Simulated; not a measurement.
# P2C: what a guessed cell relaxes into, part 2 of 4

Aim: relax a trial structure of P2C and see where it ends.

DFT PBE, scalar-relativistic, plane waves, PAW.

## (4) A loose first relaxation

Input file input.yaml:

```yaml
crystal:
  lattice:
    - [2.9668692, 0.0, 0.0]
    - [-1.4834346, 2.56938409, 0.0]
    - [0.0, 0.0, 12.39616375]
  atoms:
    - { symbol: P, position: [0.33333333, 0.66666667, 0.36895025] }
    - { symbol: P, position: [0.66666667, 0.33333333, 0.63104975] }
    - { symbol: P, position: [0.66666667, 0.33333333, 0.86895025] }
    - { symbol: P, position: [0.33333333, 0.66666667, 0.13104975] }
    - { symbol: C, position: [0.0, 0.0, 0.25] }
    - { symbol: C, position: [0.0, 0.0, 0.75] }
basis:
  ecutwfc: 420
kpoints:
  mp_grid: { grid: [6, 6, 2] }
hamiltonian:
  xc: pbe
scf:
  occupations: { method: gaussian, width: 0.1 }
  lower_state_search: "off"
output:
  forces: true
  stress: true
  eigenvalues: true
relax:
  adjacent_minimum: "off"
  f_tol: 0.04
  max_steps: 70
  cell: { stress_tol: 0.4 }
```

Command:

```console
$ dft run input.yaml --threads 1 --pin off --max-ram 2560MiB --backend cpu --events-out ev --progress --plain --runs-dir out
```

What it wrote:

```text
Warning: RAYON_NUM_THREADS=1 ignored (pool sized by the plan → 1); use --threads N
Engine: dft, x86_64-unknown-linux-gnu
Pseudopotentials: kind: paw
Pseudopotential: P, paw, valence charge 5, recommended cutoff 420 eV (normal), P.paw
Pseudopotential: C, paw, valence charge 4, recommended cutoff 420 eV (normal), C.paw
Functional definition: PBE
  parameter kappa = 0.804
  parameter beta = 0.06672455060314922
  exchange = pbe_x(kappa = kappa, mu = beta*pi^2/3)
  correlation = pbe_c(beta = beta)
Crystal: 6 atoms, lattice volume = 94.496 Å³
Basis set: ecut = 420 eV, 1817 PW (Γ), exchange–correlation on 40×40×180 points (8 copies of the dense FFT grid, shifted against one another)
Bands: 20, of which v1, the nominal top of the filled ones, is band 14 counted from 1 (13 counted from 0)
Symmetry: 24 space group operations
Space group: P63/mmc (ITA 194), of the structure as read, at distance tolerance 4.6e-5 Å
k-points: 14 of 72
Non-local potential: P, projectors of the file, l = 0: 2, l = 1: 2, l = 2: 2
Non-local potential: C, projectors of the file, l = 0: 2, l = 1: 2, l = 2: 1
PAW form: soft (Blöchl's): semilocal exchange-correlation on the pseudo side does not see the compensation charge
PAW one-centre angular grid: P, 110 points (default); XC on 64 Gauss nodes
PAW one-centre angular grid: C, 110 points (default); XC on 64 Gauss nodes
Initial density: superposition of atomic densities (neutral atoms: chi_scale 0, normalization atom), corrected by the library's trained network
Initial wavefunctions: pseudopotential atomic-orbital guess
Functional: x = pbe(κ = 0.804, μ = 0.2195149727645171), c = pbe(β = 0.06672455060314922)
SCF iter   1: F=—  HF=-3515.237362 eV  |F-HF|=—  |Δ(HF+E_count)|=         —  Δρ=9.96e-3  dr2=2.76e-1  ethr=1.77e-3  ⟨swp⟩=6.3  Hψ=1589  notcnv=0
preconditioner: auto → none  [metal: Δε(μ)=0.044 eV  Ē_g=8.292 eV  σ=0.100 eV  W_gap=0.24  n_scr=8 (ndim 8)  ℏωp=20.2 eV  f_vac=0.000  D(μ)=2.78/eV (n_scr^D=8)  sad-step TF]
SCF iter   2: F=—  HF=-3515.221009 eV  |F-HF|=—  |Δ(HF+E_count)|=   1.64e-2  Δρ=7.49e-3  dr2=1.51e-1  ethr=9.85e-4  ⟨swp⟩=1.3  Hψ=399  notcnv=0  defer=1
SCF iter   3: F=—  HF=-3515.200271 eV  |F-HF|=—  |Δ(HF+E_count)|=   2.07e-2  Δρ=8.37e-4  dr2=2.33e-3  ethr=5.41e-4  ⟨swp⟩=2.1  Hψ=379  notcnv=0  defer=1
SCF iter   4: F=—  HF=-3515.200195 eV  |F-HF|=—  |Δ(HF+E_count)|=   7.56e-5  Δρ=4.64e-4  dr2=7.63e-4  ethr=8.31e-6  ⟨swp⟩=2.2  Hψ=422  notcnv=0  defer=1
SCF iter   5: F=—  HF=-3515.200086 eV  |F-HF|=—  |Δ(HF+E_count)|=   1.09e-4  Δρ=1.96e-4  dr2=1.37e-4  ethr=2.72e-6  ⟨swp⟩=1.9  Hψ=364  notcnv=0  defer=1
SCF iter   6: F=—  HF=-3515.200062 eV  |F-HF|=—  |Δ(HF+E_count)|=   2.38e-5  Δρ=4.76e-5  dr2=8.20e-6  ethr=4.91e-7  ⟨swp⟩=2.3  Hψ=364  notcnv=0  defer=1
SCF iter   7: F=—  HF=-3515.200033 eV  |F-HF|=—  |Δ(HF+E_count)|=   2.90e-5  Δρ=5.14e-6  dr2=8.56e-8  ethr=3.57e-10  ⟨swp⟩=7.9  Hψ=1724  notcnv=0
SCF iter   8: F=-3515.200033 eV  HF=-3515.200033 eV  |F-HF|=1.07e-10  |Δ(HF+E_count)|=   1.22e-8  Δρ=4.05e-7  dr2=1.82e-10  ethr=3.06e-10  ⟨swp⟩=2.9  Hψ=986  notcnv=0
SCF 1 converged in 8 iterations: F = -3515.200033 eV  dr2 = 1.82e-10
relax step   1: F+E_penalty+E_count = -3515.20003325 eV  Δ(F+E_penalty+E_count) = +0.000e0 eV  max|allowed force component| = 2.383e0 eV/Å  Δτ_max = 0.0000 Å  P = -18.706 GPa  Ω = 94.496 Å³  (8 SCF iters, dr2 threshold 1.00e-7 eV, accepted)
Crystal: 6 atoms, lattice volume = 87.555 Å³
Basis set: ecut = 420 eV, 1695 PW (Γ), exchange–correlation on 40×40×180 points (8 copies of the dense FFT grid, shifted against one another)
Initial density: handed on by an earlier stage of this run
Initial wavefunctions: those handed on with the density
iter 1 solved again at ethr=7.73e-4 eV; its pass at ethr=3.10e-3 eV (dr2=2.16e-1 eV) is discarded
SCF iter   1: F=—  HF=-3516.735486 eV  |F-HF|=—  |Δ(HF+E_count)|=         —  Δρ=1.52e-2  dr2=2.16e-1  ethr=7.73e-4  ⟨swp⟩=1.0  Hψ=2005  notcnv=0
preconditioner: auto → none  [metal: Δε(μ)=0.092 eV  Ē_g=9.139 eV  σ=0.100 eV  W_gap=0.45  n_scr=8 (ndim 8)  ℏωp=21.0 eV  f_vac=0.000  D(μ)=3.07/eV (n_scr^D=14)]
SCF iter   2: F=—  HF=-3516.682687 eV  |F-HF|=—  |Δ(HF+E_count)|=   5.28e-2  Δρ=3.82e-3  dr2=9.45e-3  ethr=7.70e-4  ⟨swp⟩=2.4  Hψ=520  notcnv=0
SCF iter   3: F=—  HF=-3516.682336 eV  |F-HF|=—  |Δ(HF+E_count)|=   3.51e-4  Δρ=1.31e-3  dr2=9.14e-4  ethr=3.38e-5  ⟨swp⟩=2.1  Hψ=437  notcnv=0
SCF iter   4: F=—  HF=-3516.682596 eV  |F-HF|=—  |Δ(HF+E_count)|=   2.60e-4  Δρ=3.12e-4  dr2=3.02e-4  ethr=3.27e-6  ⟨swp⟩=2.2  Hψ=403  notcnv=0
SCF iter   5: F=—  HF=-3516.682526 eV  |F-HF|=—  |Δ(HF+E_count)|=   6.95e-5  Δρ=1.05e-4  dr2=8.56e-6  ethr=1.08e-6  ⟨swp⟩=2.0  Hψ=384  notcnv=0
SCF iter   6: F=-3516.682526 eV  HF=-3516.682526 eV  |F-HF|=3.87e-8  |Δ(HF+E_count)|=   2.22e-7  Δρ=1.04e-5  dr2=4.36e-8  ethr=2.14e-9  ⟨swp⟩=4.9  Hψ=1518  notcnv=0
SCF 2 converged in 6 iterations: F = -3516.682526 eV  dr2 = 4.36e-8
relax step   2: F+E_penalty+E_count = -3516.68252625 eV  Δ(F+E_penalty+E_count) = -1.482e0 eV  max|allowed force component| = 7.697e-1 eV/Å  Δτ_max = 0.0883 Å  P = -11.260 GPa  Ω = 87.555 Å³  energy of the carried Pulay correction = +4.695e-3 eV  (6 SCF iters, dr2 threshold 6.00e-7 eV, accepted)
Crystal: 6 atoms, lattice volume = 76.410 Å³
Basis set: ecut = 420 eV, 1515 PW (Γ), exchange–correlation on 40×40×180 points (8 copies of the dense FFT grid, shifted against one another)
iter 1 solved again at ethr=9.69e-4 eV; its pass at ethr=3.10e-3 eV (dr2=2.71e-1 eV) is discarded
SCF iter   1: F=—  HF=-3517.110725 eV  |F-HF|=—  |Δ(HF+E_count)|=         —  Δρ=1.69e-2  dr2=2.73e-1  ethr=9.69e-4  ⟨swp⟩=1.1  Hψ=1932  notcnv=0
preconditioner: auto → none  [insulator: Δε(μ)=0.146 eV  Ē_g=10.164 eV  σ=0.100 eV  W_gap=0.67  n_scr=8 (ndim 8)  ℏωp=22.5 eV  f_vac=0.000  D(μ)=2.74/eV (n_scr^D=8)  ε∞_Penn≈5.9]
SCF iter   2: F=—  HF=-3517.047138 eV  |F-HF|=—  |Δ(HF+E_count)|=   6.36e-2  Δρ=3.04e-3  dr2=8.28e-3  ethr=9.69e-4  ⟨swp⟩=2.5  Hψ=495  notcnv=0
SCF iter   3: F=—  HF=-3517.046645 eV  |F-HF|=—  |Δ(HF+E_count)|=   4.93e-4  Δρ=1.51e-3  dr2=2.21e-3  ethr=2.96e-5  ⟨swp⟩=2.4  Hψ=510  notcnv=0
SCF iter   4: F=—  HF=-3517.046559 eV  |F-HF|=—  |Δ(HF+E_count)|=   8.54e-5  Δρ=5.64e-4  dr2=2.52e-4  ethr=7.91e-6  ⟨swp⟩=2.0  Hψ=368  notcnv=0
SCF iter   5: F=—  HF=-3517.046596 eV  |F-HF|=—  |Δ(HF+E_count)|=   3.70e-5  Δρ=9.75e-5  dr2=3.85e-6  ethr=8.99e-7  ⟨swp⟩=2.3  Hψ=438  notcnv=0
SCF iter   6: F=-3517.046599 eV  HF=-3517.046599 eV  |F-HF|=3.25e-8  |Δ(HF+E_count)|=   2.81e-6  Δρ=9.88e-6  dr2=3.67e-8  ethr=2.14e-9  ⟨swp⟩=8.4  Hψ=1506  notcnv=0
SCF 3 converged in 6 iterations: F = -3517.046599 eV  dr2 = 3.67e-8
relax step   3: F+E_penalty+E_count = -3517.04659910 eV  Δ(F+E_penalty+E_count) = -3.641e-1 eV  max|allowed force component| = 6.250e-1 eV/Å  Δτ_max = 0.0145 Å  P = +3.319 GPa  Ω = 76.410 Å³  energy of the carried Pulay correction = +1.303e-2 eV  (6 SCF iters, dr2 threshold 6.00e-7 eV, accepted)
Crystal: 6 atoms, lattice volume = 75.682 Å³
Basis set: ecut = 420 eV, 1501 PW (Γ), exchange–correlation on 40×40×180 points (8 copies of the dense FFT grid, shifted against one another)
iter 1 solved again at ethr=2.44e-5 eV; its pass at ethr=3.10e-3 eV (dr2=6.83e-3 eV) is discarded
SCF iter   1: F=—  HF=-3517.090426 eV  |F-HF|=—  |Δ(HF+E_count)|=         —  Δρ=2.76e-3  dr2=6.80e-3  ethr=2.44e-5  ⟨swp⟩=1.7  Hψ=1833  notcnv=0
preconditioner: auto → none  [insulator: Δε(μ)=0.195 eV  Ē_g=10.006 eV  σ=0.100 eV  W_gap=0.82  n_scr=8 (ndim 8)  ℏωp=22.6 eV  f_vac=0.000  D(μ)=2.06/eV (n_scr^D=6)  ε∞_Penn≈6.1]
SCF iter   2: F=—  HF=-3517.088948 eV  |F-HF|=—  |Δ(HF+E_count)|=   1.48e-3  Δρ=1.33e-3  dr2=1.43e-3  ethr=2.43e-5  ⟨swp⟩=2.1  Hψ=393  notcnv=0
SCF iter   3: F=—  HF=-3517.088732 eV  |F-HF|=—  |Δ(HF+E_count)|=   2.16e-4  Δρ=5.46e-4  dr2=2.35e-4  ethr=5.10e-6  ⟨swp⟩=2.1  Hψ=391  notcnv=0
SCF iter   4: F=—  HF=-3517.088707 eV  |F-HF|=—  |Δ(HF+E_count)|=   2.45e-5  Δρ=1.07e-4  dr2=4.10e-6  ethr=8.38e-7  ⟨swp⟩=2.5  Hψ=442  notcnv=0
iter 5 did not close the SCF: its close was put off for the readings that it lacked (scf_convergence_deferred on its scf_iter line)
SCF iter   5: F=-3517.088708 eV  HF=-3517.088708 eV  |F-HF|=3.76e-8  |Δ(HF+E_count)|=   1.24e-6  Δρ=1.31e-5  dr2=9.58e-8  ethr=1.46e-8  ⟨swp⟩=2.4  Hψ=478  notcnv=0
SCF iter   6: F=-3517.088708 eV  HF=-3517.088708 eV  |F-HF|=6.87e-11  |Δ(HF+E_count)|=   5.65e-9  Δρ=2.78e-6  dr2=4.48e-9  ethr=3.42e-10  ⟨swp⟩=2.6  Hψ=1090  notcnv=0
SCF 4 converged in 6 iterations: F = -3517.088708 eV  dr2 = 4.48e-9
relax step   4: F+E_penalty+E_count = -3517.08870822 eV  Δ(F+E_penalty+E_count) = -4.211e-2 eV  max|allowed force component| = 2.642e-2 eV/Å  Δτ_max = 0.0417 Å  P = +1.134 GPa  Ω = 75.682 Å³  energy of the carried Pulay correction = +1.362e-2 eV  (6 SCF iters, dr2 threshold 6.00e-7 eV, accepted)
Crystal: 6 atoms, lattice volume = 75.407 Å³
Basis set: ecut = 420 eV, 1477 PW (Γ), exchange–correlation on 40×40×180 points (8 copies of the dense FFT grid, shifted against one another)
iter 1 solved again at ethr=1.54e-5 eV; its pass at ethr=3.10e-3 eV (dr2=4.30e-3 eV) is discarded
SCF iter   1: F=—  HF=-3517.097957 eV  |F-HF|=—  |Δ(HF+E_count)|=         —  Δρ=2.13e-3  dr2=4.35e-3  ethr=1.54e-5  ⟨swp⟩=1.9  Hψ=1877  notcnv=0
preconditioner: auto → none  [metal: Δε(μ)=0.094 eV  Ē_g=9.918 eV  σ=0.100 eV  W_gap=0.48  n_scr=8 (ndim 8)  ℏωp=22.6 eV  f_vac=0.000  D(μ)=3.49/eV (n_scr^D=40)]
SCF iter   2: F=—  HF=-3517.097312 eV  |F-HF|=—  |Δ(HF+E_count)|=   6.44e-4  Δρ=8.43e-4  dr2=6.38e-4  ethr=1.54e-5  ⟨swp⟩=2.0  Hψ=388  notcnv=0
SCF iter   3: F=—  HF=-3517.097231 eV  |F-HF|=—  |Δ(HF+E_count)|=   8.16e-5  Δρ=4.61e-4  dr2=1.12e-4  ethr=2.28e-6  ⟨swp⟩=2.0  Hψ=387  notcnv=0
SCF iter   4: F=—  HF=-3517.097237 eV  |F-HF|=—  |Δ(HF+E_count)|=   5.85e-6  Δρ=2.08e-4  dr2=2.16e-5  ethr=4.01e-7  ⟨swp⟩=1.3  Hψ=310  notcnv=0
SCF iter   5: F=—  HF=-3517.097238 eV  |F-HF|=—  |Δ(HF+E_count)|=   9.20e-7  Δρ=4.42e-5  dr2=1.05e-6  ethr=7.70e-8  ⟨swp⟩=2.1  Hψ=446  notcnv=0
SCF iter   6: F=-3517.097238 eV  HF=-3517.097238 eV  |F-HF|=2.08e-9  |Δ(HF+E_count)|=   1.12e-7  Δρ=5.31e-6  dr2=1.30e-8  ethr=2.14e-9  ⟨swp⟩=5.3  Hψ=1205  notcnv=0
SCF 5 converged in 6 iterations: F = -3517.097238 eV  dr2 = 1.30e-8
relax step   5: F+E_penalty+E_count = -3517.09723770 eV  Δ(F+E_penalty+E_count) = -8.529e-3 eV  max|allowed force component| = 6.515e-2 eV/Å  Δτ_max = 0.0253 Å  P = -0.108 GPa  Ω = 75.407 Å³  energy of the carried Pulay correction = +1.384e-2 eV  (6 SCF iters, dr2 threshold 6.00e-7 eV, accepted)
Crystal: 6 atoms, lattice volume = 75.229 Å³
iter 1 solved again at ethr=1.56e-6 eV; its pass at ethr=3.10e-3 eV (dr2=4.37e-4 eV) is discarded
SCF iter   1: F=—  HF=-3517.098184 eV  |F-HF|=—  |Δ(HF+E_count)|=         —  Δρ=4.45e-4  dr2=4.09e-4  ethr=1.56e-6  ⟨swp⟩=2.6  Hψ=1617  notcnv=0
preconditioner: auto → none  [insulator: Δε(μ)=0.109 eV  Ē_g=9.933 eV  σ=0.100 eV  W_gap=0.55  n_scr=8 (ndim 8)  ℏωp=22.7 eV  f_vac=0.000  D(μ)=3.29/eV (n_scr^D=26)  ε∞_Penn≈6.2]
SCF iter   2: F=—  HF=-3517.098110 eV  |F-HF|=—  |Δ(HF+E_count)|=   7.46e-5  Δρ=1.62e-4  dr2=5.73e-5  ethr=1.46e-6  ⟨swp⟩=2.0  Hψ=389  notcnv=0
SCF iter   3: F=—  HF=-3517.098097 eV  |F-HF|=—  |Δ(HF+E_count)|=   1.28e-5  Δρ=7.31e-5  dr2=1.65e-6  ethr=2.05e-7  ⟨swp⟩=2.0  Hψ=389  notcnv=0
iter 4 did not close the SCF: its close was put off for the readings that it lacked (scf_convergence_deferred on its scf_iter line)
SCF iter   4: F=-3517.098097 eV  HF=-3517.098097 eV  |F-HF|=2.60e-8  |Δ(HF+E_count)|=   1.83e-7  Δρ=1.82e-5  dr2=8.54e-8  ethr=5.91e-9  ⟨swp⟩=2.6  Hψ=463  notcnv=0
iter 5 did not close the SCF: its close was put off for the readings that it lacked (scf_convergence_deferred on its scf_iter line)
SCF iter   5: F=-3517.098097 eV  HF=-3517.098097 eV  |F-HF|=1.67e-10  |Δ(HF+E_count)|=   3.44e-8  Δρ=1.36e-6  dr2=7.38e-10  ethr=3.05e-10  ⟨swp⟩=2.1  Hψ=449  notcnv=0
SCF iter   6: F=-3517.098097 eV  HF=-3517.098097 eV  |F-HF|=4.73e-11  |Δ(HF+E_count)|=  3.25e-10  Δρ=3.30e-7  dr2=8.60e-11  ethr=2.63e-12  ⟨swp⟩=1.0  Hψ=805  notcnv=0
SCF 6 converged in 6 iterations: F = -3517.098097 eV  dr2 = 8.60e-11
relax step   6: F+E_penalty+E_count = -3517.09809718 eV  Δ(F+E_penalty+E_count) = -8.595e-4 eV  max|allowed force component| = 4.815e-3 eV/Å  Δτ_max = 0.0014 Å  P = +0.055 GPa  Ω = 75.229 Å³  energy of the carried Pulay correction = +1.398e-2 eV  (6 SCF iters, dr2 threshold 6.00e-7 eV, accepted)
Basis set: ecut = 420 eV, 1477 PW (Γ), exchange–correlation on 40×40×150 points (8 copies of the dense FFT grid, shifted against one another)
Initial wavefunctions: pseudopotential atomic-orbital guess (no wavefunctions were taken with the density)
iter 1 solved again at ethr=3.06e-7 eV; its pass at ethr=3.10e-3 eV (dr2=8.57e-5 eV) is discarded
SCF iter   1: F=—  HF=-3517.092772 eV  |F-HF|=—  |Δ(HF+E_count)|=         —  Δρ=3.03e-4  dr2=1.05e-5  ethr=3.06e-7  ⟨swp⟩=3.2  Hψ=2332  notcnv=0
preconditioner: auto → none  [insulator: Δε(μ)=0.109 eV  Ē_g=9.931 eV  σ=0.100 eV  W_gap=0.55  n_scr=8 (ndim 8)  ℏωp=22.7 eV  f_vac=0.000  D(μ)=3.28/eV (n_scr^D=26)  ε∞_Penn≈6.2]
SCF iter   2: F=—  HF=-3517.092792 eV  |F-HF|=—  |Δ(HF+E_count)|=   1.98e-5  Δρ=1.50e-4  dr2=2.01e-6  ethr=3.76e-8  ⟨swp⟩=2.5  Hψ=448  notcnv=0
SCF iter   3: F=—  HF=-3517.092798 eV  |F-HF|=—  |Δ(HF+E_count)|=   5.92e-6  Δρ=3.29e-5  dr2=3.14e-7  ethr=7.17e-9  ⟨swp⟩=2.9  Hψ=487  notcnv=0
SCF iter   4: F=—  HF=-3517.092798 eV  |F-HF|=—  |Δ(HF+E_count)|=   3.21e-7  Δρ=6.00e-6  dr2=6.22e-8  ethr=1.12e-9  ⟨swp⟩=2.1  Hψ=409  notcnv=0
iter 5 did not close the SCF: its close was put off for the readings that it lacked (scf_convergence_deferred on its scf_iter line)
SCF iter   5: F=-3517.092798 eV  HF=-3517.092798 eV  |F-HF|=1.99e-10  |Δ(HF+E_count)|=   9.60e-9  Δρ=1.65e-6  dr2=9.47e-10  ethr=2.22e-10  ⟨swp⟩=2.0  Hψ=381  notcnv=0
SCF iter   6: F=-3517.092798 eV  HF=-3517.092798 eV  |F-HF|=4.09e-12  |Δ(HF+E_count)|=  5.80e-10  Δρ=1.73e-7  dr2=6.96e-12  ethr=3.38e-12  ⟨swp⟩=2.6  Hψ=1003  notcnv=0
SCF 7 converged in 6 iterations: F = -3517.092798 eV  dr2 = 6.96e-12
relax step   7: F+E_penalty+E_count = -3517.09279833 eV  Δ(F+E_penalty+E_count) = +5.299e-3 eV  max|allowed force component| = 5.392e-3 eV/Å  Δτ_max = 0.0000 Å  P = -0.054 GPa  Ω = 75.229 Å³  stress off target by 1.08e-1 GPa  SCF on the basis re-selected at this cell (its energy is not comparable with the rows above)  (6 SCF iters)
basis re-selected at this cell: Δ(F+E_penalty+E_count) = +5.299e-3 eV, ΔP = -0.109 GPa vs the last step (what re-selecting the basis moved, of the pressure what is left beyond the Pulay correction that the steps carried, after the strain that the cell walked since its last selection, with what the two solves' SCF thresholds leave and, on support functions, any second-order correction that the steps lacked; it is no measure of the basis error at this ecutwfc). The dense FFT grid was sized anew with the basis: this SCF ran on 20×20×75 points, the steps before it on 20×20×90, so part of this shift can come from that change (see relax.cell in the input reference). This SCF's stress stands 1.08e-1 GPa from its target on what of the cell is left free (relax.cell.stress_tol is 4.00e-1 GPa) and its largest allowed force component is 5.39e-3 eV/Å (relax.f_tol is 4.00e-2 eV/Å): within both
SCF converged after 6 iterations
Free energy (F): -3517.092798 eV
Harris-Foulkes:  -3517.092798 eV  (|F-HF|=4.09e-12)
Internal energy: -3517.076415 eV  (E = F + TS)
E sigma→0 (E₀):  -3517.084606 eV
Entropy (-TS):   -0.016384 eV (-2.731 meV/atom)
Fermi energy:    10.481995 eV
--- Per-component energies (eV) ---
  E_band       = 89.133602
  E_kinetic    = 456.455843
  E_local      = -478.478734  (includes V_loc(G=0)·N_el)
  E_nonlocal   = 187.073246
  E_hartree    = 163.576109
  E_xc         = -341.415219
  E_vxc        = -361.959914  (∫ρ·V_xc dr)
  E_paw        = -2473.651498  (= ΣΔE_a)
  E_vpaw       = -41.109058  (= ΣTr[D̂ρ^β])
  E_aug_tail   = 0.000028  (compensation charges beyond the density's cutoff)
  E_ewald      = -1030.636190
  E_smearing   = -0.016384  (= −TS)
  E_closure    = -0.000000  (closes the sum)
  Σ components = -3517.092798   (vs F -3517.092798, Δ=0.00e0)
--- Forces (eV/Å), atoms counted from 1 ---
  atom   1  P      0.00000000     0.00000000     0.00539179
  atom   2  P      0.00000000    -0.00000000    -0.00539179
  atom   3  P      0.00000000    -0.00000000     0.00539179
  atom   4  P     -0.00000000     0.00000000    -0.00539179
  atom   5  C      0.00000000    -0.00000000    -0.00000000
  atom   6  C     -0.00000000     0.00000000     0.00000000
  max |Σ_I F_I| component: 1.39e-16 eV/Å
--- Stress (GPa, compression-positive) ---
       -0.107877      -0.000000      -0.000000
       -0.000000      -0.107877       0.000000
       -0.000000       0.000000       0.052457
  P = ⅓ Tr σ = -0.0544 GPa (-0.544 kbar)
--- Band table (eV; the first three rows and the last of 14) ---
  k-point 0: bands = ["-8.0695", "-7.9595", "-3.8708", "-3.1804", "1.1469", "3.7436", "5.5564", "9.2704", "9.2704", "9.2763", "9.2763", "9.2968", "13.9753", "14.6962", "15.2465", "15.2465", "15.4437", "15.4437", "15.4699", "15.4699"]
  k-point 1: bands = ["-8.0163", "-8.0163", "-3.5561", "-3.5561", "2.1442", "2.1442", "7.5962", "7.5962", "9.2734", "9.2734", "9.2734", "9.2734", "14.5293", "14.5293", "15.3050", "15.3050", "15.3050", "15.3050", "15.5915", "15.5915"]
  k-point 2: bands = ["-7.4635", "-7.3568", "-3.2288", "-2.5464", "1.7254", "4.2213", "6.0521", "6.2414", "6.3419", "8.3260", "8.3519", "9.3282", "11.9437", "12.7124", "13.2881", "13.7155", "14.2000", "14.5947", "15.2537", "16.0759"]
  k-point 13: bands = ["-1.8213", "-1.8213", "-1.6789", "-1.6789", "2.0526", "2.0526", "2.9284", "2.9284", "3.4001", "3.4001", "6.1313", "6.1313", "7.7242", "7.7242", "10.7448", "10.7448", "10.9592", "10.9592", "13.7369", "13.7369"]
--- Relaxed structure (6 steps of the walk, 6 accepted, 1 SCFs on fresh bases) ---
  F+E_penalty+E_count = -3517.09279833 eV   max|allowed force component| = 5.392e-3 eV/Å   (the final SCF, on the basis selected at the relaxed cell)
  cell:  # Å, volume = 75.2288 Å³
    - [2.80746224850197, 1.9083933649948238e-32, 9.039204468633971e-18]
    - [-1.403731124250985, 2.4313336273684865, -4.519602234316988e-18]
    - [3.7767576310238455e-17, -6.988676670058353e-33, 11.021116856655542]
  atoms:
    - { symbol: P, position: [0.33333333333333337, 0.6666666666666667, 0.36617274154774176] }
    - { symbol: P, position: [0.6666666666666667, 0.33333333333333337, 0.6338272584522582] }
    - { symbol: P, position: [0.6666666666666667, 0.33333333333333337, 0.8661727415477419] }
    - { symbol: P, position: [0.33333333333333337, 0.6666666666666667, 0.13382725845225812] }
    - { symbol: C, position: [3.851859888774472e-33, -1.6532154531811685e-33, 0.24999999999999997] }
    - { symbol: C, position: [-6.162975822039155e-33, -3.052410395923923e-33, 0.75] }
```

Wall time 23 s (1 thread of Intel Xeon at 2.70GHz, shared host); peak memory 0.37 GiB.

Relaxation path:

```csv
step,energy from step 1 (eV/cell),largest force component (eV/Å),pressure (GPa),volume (Å³)
1,0.0000,2.3829,-18.71,94.50
2,-1.4825,0.7698,-11.26,87.55
3,-1.8466,0.6250,3.32,76.41
4,-1.8887,0.0264,1.13,75.68
5,-1.8972,0.0651,-0.11,75.41
6,-1.8981,0.0048,0.05,75.23
7,-1.8928,0.0054,-0.05,75.23
```

Step 1 is the start. Step 7 repeats the geometry before it on a plane-wave basis chosen anew for that cell, so its energy need not be comparable with the rows above.

|  | before | after | change |
| --- | --- | --- | --- |
| a (Å) | 2.967 | 2.807 | -5.4 % |
| b (Å) | 2.967 | 2.807 | -5.4 % |
| c (Å) | 12.396 | 11.021 | -11.1 % |
| volume (Å³/atom) | 15.75 | 12.54 | -20.4 % |
| shortest distance (Å) | 2.260 | 2.066 | -8.6 % |
| space group (0.01 Å) | P6_3/mmc | P6_3/mmc | same |

The run keeps the 24 symmetry operations of the start, so it could not have lowered the symmetry.

(Continued in part 3 of 4.)
